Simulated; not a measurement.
# C₂H₉InOS: a spread of methods and bases

How do the results and run time of C₂H₉InOS respond when the settings are drawn wide?

Computed with an electronic-structure code, Gaussian basis. Level: the settings change from run to run.

## Step 1: The relaxed structure

The geometry comes from an earlier relaxation with PBE0-D4 in a triple-zeta def2 set; it is a stationary point, not always the lowest conformer. In takes a core potential in def2 sets; no spin-orbit term is included.

14 atoms, charge 0, spin multiplicity 1.

Atoms are counted from 1 here; the program's logs count them from 0.

Bond lengths: C1–In2 2.144 Å, C1–H6 1.091 Å, C1–H7 1.091 Å, C1–H8 1.090 Å, In2–C3 2.149 Å, In2–O4 2.445 Å, In2–S5 2.475 Å, C3–H9 1.091 Å, C3–H10 1.091 Å, C3–H11 1.091 Å, O4–H12 0.962 Å, O4–H13 0.976 Å, S5–H14 1.343 Å. Angles: In2–C1–H6 110.0°, In2–C1–H7 109.1°, In2–C1–H8 111.4°, H6–C1–H7 108.6°, H6–C1–H8 108.8°, H7–C1–H8 109.0°, C1–In2–C3 133.9°, C1–In2–O4 100.8°, C1–In2–S5 113.4°, C3–In2–O4 98.1°, C3–In2–S5 111.0°, O4–In2–S5 80.1°, In2–C3–H9 110.1°, In2–C3–H10 110.9°, In2–C3–H11 110.2°, H9–C3–H10 108.1°, H9–C3–H11 108.2°, H10–C3–H11 109.2° and more.

Geometry (Å):

```mol
C2H9InOS
  3D, bonds by distance, orders not assigned

 14 13  0  0  0  0  0  0  0  0999 V2000
   -0.1096    2.1871    0.1974 C   0  0
    0.3524    0.0944    0.1422 In  0  0
    0.4592   -1.4484    1.6340 C   0  0
   -1.5649   -0.7654   -1.1082 O   0  0
    1.4852   -0.6074   -1.9430 S   0  0
    0.8111    2.7726    0.1882 H   0  0
   -0.6958    2.4461   -0.6854 H   0  0
   -0.6802    2.4447    1.0903 H   0  0
    1.3175   -1.2810    2.2871 H   0  0
   -0.4407   -1.4555    2.2516 H   0  0
    0.5763   -2.4237    1.1598 H   0  0
   -1.9506   -1.5962   -0.8136 H   0  0
   -0.9484   -0.9871   -1.8317 H   0  0
    1.3756    0.5906   -2.5396 H   0  0
  1  2  8  0
  1  6  8  0
  1  7  8  0
  1  8  8  0
  2  3  8  0
  2  4  8  0
  2  5  8  0
  3  9  8  0
  3 10  8  0
  3 11  8  0
  4 12  8  0
  4 13  8  0
  5 14  8  0
M  END
```

## Step 2: LC-wPBE/ANO-RCC-VTZP

Set apart from the defaults: charge -1, multiplicity 2, atoms shaken by 0.03 Å, relativity set to scalar.

Contents of in.yaml:

```yaml
crystal:
  periodic: [false, false, false]
  atoms:
    - {symbol: C, position_ang: [-0.051895, 2.166954, 0.187049]}
    - {symbol: In, position_ang: [0.399145, 0.114278, 0.171188]}
    - {symbol: C, position_ang: [0.481283, -1.513271, 1.693545]}
    - {symbol: O, position_ang: [-1.592357, -0.766234, -1.071945]}
    - {symbol: S, position_ang: [1.488071, -0.640953, -1.958947]}
    - {symbol: H, position_ang: [0.762098, 2.805437, 0.172162]}
    - {symbol: H, position_ang: [-0.704089, 2.448557, -0.689393]}
    - {symbol: H, position_ang: [-0.714792, 2.462601, 1.124270]}
    - {symbol: H, position_ang: [1.316153, -1.325470, 2.272094]}
    - {symbol: H, position_ang: [-0.431589, -1.457289, 2.268016]}
    - {symbol: H, position_ang: [0.586377, -2.354475, 1.113470]}
    - {symbol: H, position_ang: [-1.951671, -1.597512, -0.850816]}
    - {symbol: H, position_ang: [-0.986656, -1.030246, -1.849115]}
    - {symbol: H, position_ang: [1.407172, 0.577092, -2.547834]}
basis:
  gaussian: {orbitals: ANO-RCC-VTZP}
total_charge: -1
magnetization: {spin_polarized: true, initial_magnetization: 1}
hamiltonian: {xc: {name: LC-wPBE}, pseudopotentials: {relativity: scalar}}
```

Run with:

```console
dft run in.yaml --threads 4 --pin off --events-out ev --progress --plain --max-ram 11315MiB
```

Output:

```text
Functional definition: LC-wPBE
  name "LC-wPBE"
  cite "Vydrov & Scuseria, J. Chem. Phys. 125, 234109 (2006) doi:10.1063/1.2409292"
  cite "Heyd & Scuseria, J. Chem. Phys. 120, 7274 (2004) doi:10.1063/1.1668634"
  cite "Ernzerhof & Perdew, J. Chem. Phys. 109, 3313 (1998) doi:10.1063/1.476928"
  cite "Perdew, Burke & Ernzerhof, Phys. Rev. Lett. 77, 3865 (1996) doi:10.1103/PhysRevLett.77.3865"
  parent pbe
  parameter omega = 0.4/bohr
  exchange = pbe_x_sr(omega) + exact_x_lr(omega)
  correlation = pbe_c
2127 factors; their error is unknown
739 factors; integrals over basis functions are off by at most 2.8e-5 eV
mean field evaluation 1: about -175142.4780 eV, gradient 3.7e1 eV
mean field evaluation 2: about -175144.8297 eV, gradient 3.2e1 eV
mean field evaluation 4: about -175148.7682 eV, gradient 2.0e0 eV
mean field evaluation 8: about -175148.9265 eV, gradient 4.6e-1 eV
mean field evaluation 16: about -175148.9875 eV, gradient 2.9e-3 eV
mean field evaluation 32: about -175148.3383 eV, gradient 3.2e0 eV
mean field -175148.98746677 eV, -6436.6065691560 hartree, gradient 2.1e-5 eV, S^2 0.750480; 6 other end points of the search recorded, 0 dependent functions left out
reference -175148.98746678 eV, -6436.6065691565 hartree; 48, 47 occupied and 270, 271 virtual orbitals, 2127 factors
Total energy: -175148.98746678 eV, -6436.6065691565 hartree
Relativity: scalar
```

Wall time 41 s (4 threads of Intel Xeon Platinum 8259CL at 2.50GHz, shared host); peak memory 1.6 GiB.

⟨S²⟩ 0.750.

## Step 3: revPBE0/def2-SVP

Set apart from the defaults: charge +1, multiplicity 2.

Contents of in.yaml:

```yaml
crystal:
  periodic: [false, false, false]
  atoms:
    - {symbol: C, position_ang: [-0.109641, 2.187088, 0.197377]}
    - {symbol: In, position_ang: [0.352367, 0.094413, 0.142174]}
    - {symbol: C, position_ang: [0.459217, -1.448353, 1.634029]}
    - {symbol: O, position_ang: [-1.564900, -0.765371, -1.108194]}
    - {symbol: S, position_ang: [1.485177, -0.607440, -1.942989]}
    - {symbol: H, position_ang: [0.811112, 2.772606, 0.188178]}
    - {symbol: H, position_ang: [-0.695807, 2.446093, -0.685376]}
    - {symbol: H, position_ang: [-0.680167, 2.444693, 1.090251]}
    - {symbol: H, position_ang: [1.317492, -1.280956, 2.287061]}
    - {symbol: H, position_ang: [-0.440690, -1.455485, 2.251554]}
    - {symbol: H, position_ang: [0.576342, -2.423675, 1.159801]}
    - {symbol: H, position_ang: [-1.950579, -1.596174, -0.813611]}
    - {symbol: H, position_ang: [-0.948398, -0.987130, -1.831741]}
    - {symbol: H, position_ang: [1.375576, 0.590591, -2.539613]}
basis:
  gaussian: {orbitals: def2-SVP}
total_charge: 1
magnetization: {spin_polarized: true, initial_magnetization: 1}
hamiltonian: {xc: {name: revPBE0}}
```

Same command.

Output:

```text
Functional definition: revPBE0
  name "revPBE0"
  cite "Zhang & Yang, Phys. Rev. Lett. 80, 890 (1998) doi:10.1103/PhysRevLett.80.890"
  cite "Adamo & Barone, J. Chem. Phys. 110, 6158 (1999) doi:10.1063/1.478522"
  cite "Perdew, Burke & Ernzerhof, Phys. Rev. Lett. 77, 3865 (1996) doi:10.1103/PhysRevLett.77.3865"
  parameter a = 0.25
  parameter kappa = 1.245
  parameter beta = 0.06672455060314922
  exchange = (1 - a)*pbe_x(kappa = kappa, mu = beta*pi^2/3) + a*exact_x
  correlation = pbe_c(beta = beta)
1390 factors; integrals over basis functions are off by at most 1.5e-3 eV
mean field evaluation 1: about -20240.7271 eV, gradient 6.5e1 eV
mean field evaluation 2: about -20210.7206 eV, gradient 9.5e1 eV
mean field evaluation 4: about -20257.0724 eV, gradient 1.9e1 eV
mean field evaluation 8: about -20260.1471 eV, gradient 4.7e-1 eV
mean field evaluation 16: about -20260.3736 eV, gradient 1.1e-1 eV
mean field evaluation 32: about -20260.3744 eV, gradient 6.5e-5 eV
mean field evaluation 64: about -20260.3159 eV, gradient 2.5e-4 eV
mean field -20260.37439786 eV, -744.5550261463 hartree, gradient 1.3e-5 eV, S^2 0.756734; 5 other end points of the search recorded, 0 dependent functions left out
reference -20260.37444325 eV, -744.5550278145 hartree; 33, 32 occupied and 98, 99 virtual orbitals, 1390 factors
Total energy: -20260.37444325 eV, -744.5550278145 hartree
```

It took 16 s on 4 threads of Intel Xeon Platinum 8259CL at 2.50GHz, shared host; peak memory 0.55 GiB.

⟨S²⟩ 0.757.

## Step 4: RPA/def2-TZVPD

Set apart from the defaults: multiplicity 3.

in.yaml: that of step 3 with these lines changed.

```diff
@@ -18,5 +18,5 @@
 basis:
-  gaussian: {orbitals: def2-SVP}
-total_charge: 1
-magnetization: {spin_polarized: true, initial_magnetization: 1}
-hamiltonian: {xc: {name: revPBE0}}
+  gaussian: {orbitals: def2-TZVPD}
+magnetization: {spin_polarized: true, initial_magnetization: 2}
+hamiltonian: {xc: {name: HF}}
+correlation: {method: rpa}
```

Same command.

Output:

```text
Functional definition: HF
  name "HF"
  cite "Fock, Z. Phys. 61, 126 (1930) doi:10.1007/BF01340294"
  parent pbe
  exchange = exact_x
  correlation = 0
2184 factors; integrals over basis functions are off by at most 9.1e-4 eV
mean field evaluation 1: about -20196.3821 eV, gradient 3.8e1 eV
mean field evaluation 2: about -20196.3841 eV, gradient 3.8e1 eV
mean field evaluation 4: about -20204.3222 eV, gradient 3.8e0 eV
mean field evaluation 8: about -20204.8076 eV, gradient 4.2e-1 eV
mean field evaluation 16: about -20204.8418 eV, gradient 1.6e-5 eV
mean field evaluation 32: about -20204.7241 eV, gradient 1.1e0 eV
mean field evaluation 64: about -20204.1704 eV, gradient 1.7e0 eV
mean field evaluation 96: about -20204.8341 eV, gradient 4.1e-1 eV
mean field evaluation 128: about -20204.8418 eV, gradient 8.5e-3 eV
mean field -20204.84181187 eV, -742.5142412525 hartree, gradient 3.0e-6 eV, S^2 2.016327; 13 other end points of the search recorded, 0 dependent functions left out
12 core orbitals not correlated: weight in the atoms' cores, before any rotation towards them, 1.000 or more for the frozen orbitals, at most 0.000 for the correlated occupied ones
reference -20204.84181187 eV, -742.5142412525 hartree; 22, 20 occupied and 263, 265 virtual orbitals, 2184 factors
Total energy: -20238.33322625 eV, -743.7450280296 hartree
```

Wall time 2.8 min (4 threads of Intel Xeon Platinum 8259CL at 2.50GHz, shared host); peak memory 1.4 GiB.

⟨S²⟩ 2.016.

## Step 5: wB97/ANO-RCC-VTZP

This run has a grid of angular degree 23.

in.yaml: that of step 4 with these lines changed.

```diff
@@ -18,5 +18,4 @@
 basis:
-  gaussian: {orbitals: def2-TZVPD}
-magnetization: {spin_polarized: true, initial_magnetization: 2}
-hamiltonian: {xc: {name: HF}}
-correlation: {method: rpa}
+  gaussian: {orbitals: ANO-RCC-VTZP, final_grid: {core_spheres: 8, valence_spheres: 7, degree: 23}}
+hamiltonian: {xc: {name: wB97}}
+output: {forces: true}
```

The command is unchanged.

Output:

```text
Functional definition: wB97
  name "wB97"
  cite "Chai & Head-Gordon, J. Chem. Phys. 128, 084106 (2008) doi:10.1063/1.2834918"
  cite "Becke, J. Chem. Phys. 107, 8554 (1997) doi:10.1063/1.475007"
  parameter omega = 0.4/bohr
  parameter cx1 = 1.13116
  parameter cx2 = -2.74915
  parameter cx3 = 12.0900
  parameter cx4 = -5.71642
  parameter css1 = -2.55352
  parameter css2 = 11.8926
  parameter css3 = -26.9452
  parameter css4 = 17.0927
  parameter cos1 = 3.99051
  parameter cos2 = -17.0066
  parameter cos3 = 1.07292
  parameter cos4 = 8.88211
  # The coefficients of nought are those of the uniform gas.
  exchange = spin_sum(e_x_unif_sr(omega)*poly(b97_u_x, 1, cx1, cx2, cx3, cx4)) + exact_x_lr(omega)
  correlation = spin_sum(e_c_pw_same_spin*poly(b97_u_same, 1, css1, css2, css3, css4))
      + integral(e_c_pw_opposite_spin*poly(b97_u_opposite, 1, cos1, cos2, cos3, cos4))
2127 factors; their error is unknown
739 factors; integrals over basis functions are off by at most 2.8e-5 eV
mean field evaluation 1: about -175173.9531 eV, gradient 6.2e1 eV
mean field evaluation 2: about -175176.5066 eV, gradient 5.5e1 eV
mean field evaluation 4: about -175181.7703 eV, gradient 1.9e0 eV
mean field evaluation 8: about -175181.7856 eV, gradient 2.1e-1 eV
mean field evaluation 16: about -175181.7121 eV, gradient 5.4e-4 eV
mean field -175181.71212333 eV, -6437.8091781033 hartree, gradient 1.8e-5 eV, S^2 0.000000; 0 other end points of the search recorded, 0 dependent functions left out
the calculation of the forces begins
reference -175181.71210167 eV, -6437.8091773071 hartree; 47, 47 occupied and 271, 271 virtual orbitals, 2127 factors
Total energy: -175181.71210167 eV, -6437.8091773071 hartree
Relativity: scalar
Atom 0 at    -0.109641     2.187088     0.197377 Å, force     0.052266    -0.205145     0.021407 eV/Å
Atom 1 at     0.352367     0.094413     0.142174 Å, force     0.060993    -0.022951    -0.028919 eV/Å
Atom 2 at     0.459217    -1.448353     1.634029 Å, force    -0.016047     0.165131    -0.117696 eV/Å
Atom 3 at    -1.564900    -0.765371    -1.108194 Å, force     0.095426    -0.068693    -0.052968 eV/Å
Atom 4 at     1.485177    -0.607440    -1.942989 Å, force    -0.055812     0.233189     0.056799 eV/Å
Atom 5 at     0.811112     2.772606     0.188178 Å, force    -0.022528     0.021530    -0.005042 eV/Å
Atom 6 at    -0.695807     2.446093    -0.685376 Å, force    -0.005155     0.027064     0.012133 eV/Å
Atom 7 at    -0.680167     2.444693     1.090251 Å, force     0.003784     0.032592    -0.022312 eV/Å
Atom 8 at     1.317492    -1.280956     2.287061 Å, force    -0.013586    -0.027852     0.011684 eV/Å
Atom 9 at    -0.440690    -1.455485     2.251554 Å, force     0.017073    -0.025018     0.017613 eV/Å
Atom 10 at     0.576342    -2.423675     1.159801 Å, force     0.002015    -0.009251     0.019447 eV/Å
Atom 11 at    -1.950579    -1.596174    -0.813611 Å, force     0.002723     0.045726    -0.029519 eV/Å
Atom 12 at    -0.948398    -0.987130    -1.831741 Å, force    -0.149391    -0.006147     0.057181 eV/Å
Atom 13 at     1.375576     0.590591    -2.539613 Å, force     0.028241    -0.160175     0.060193 eV/Å
Dipole moment:    -0.481579    -0.100023     0.260087 e Å
```

Wall time 40 s (4 threads of Intel Xeon Platinum 8259CL at 2.50GHz, shared host); peak memory 1.6 GiB.

Largest force 0.246 eV/Å, dipole 2.67 D.

[end of part 1 of 2]
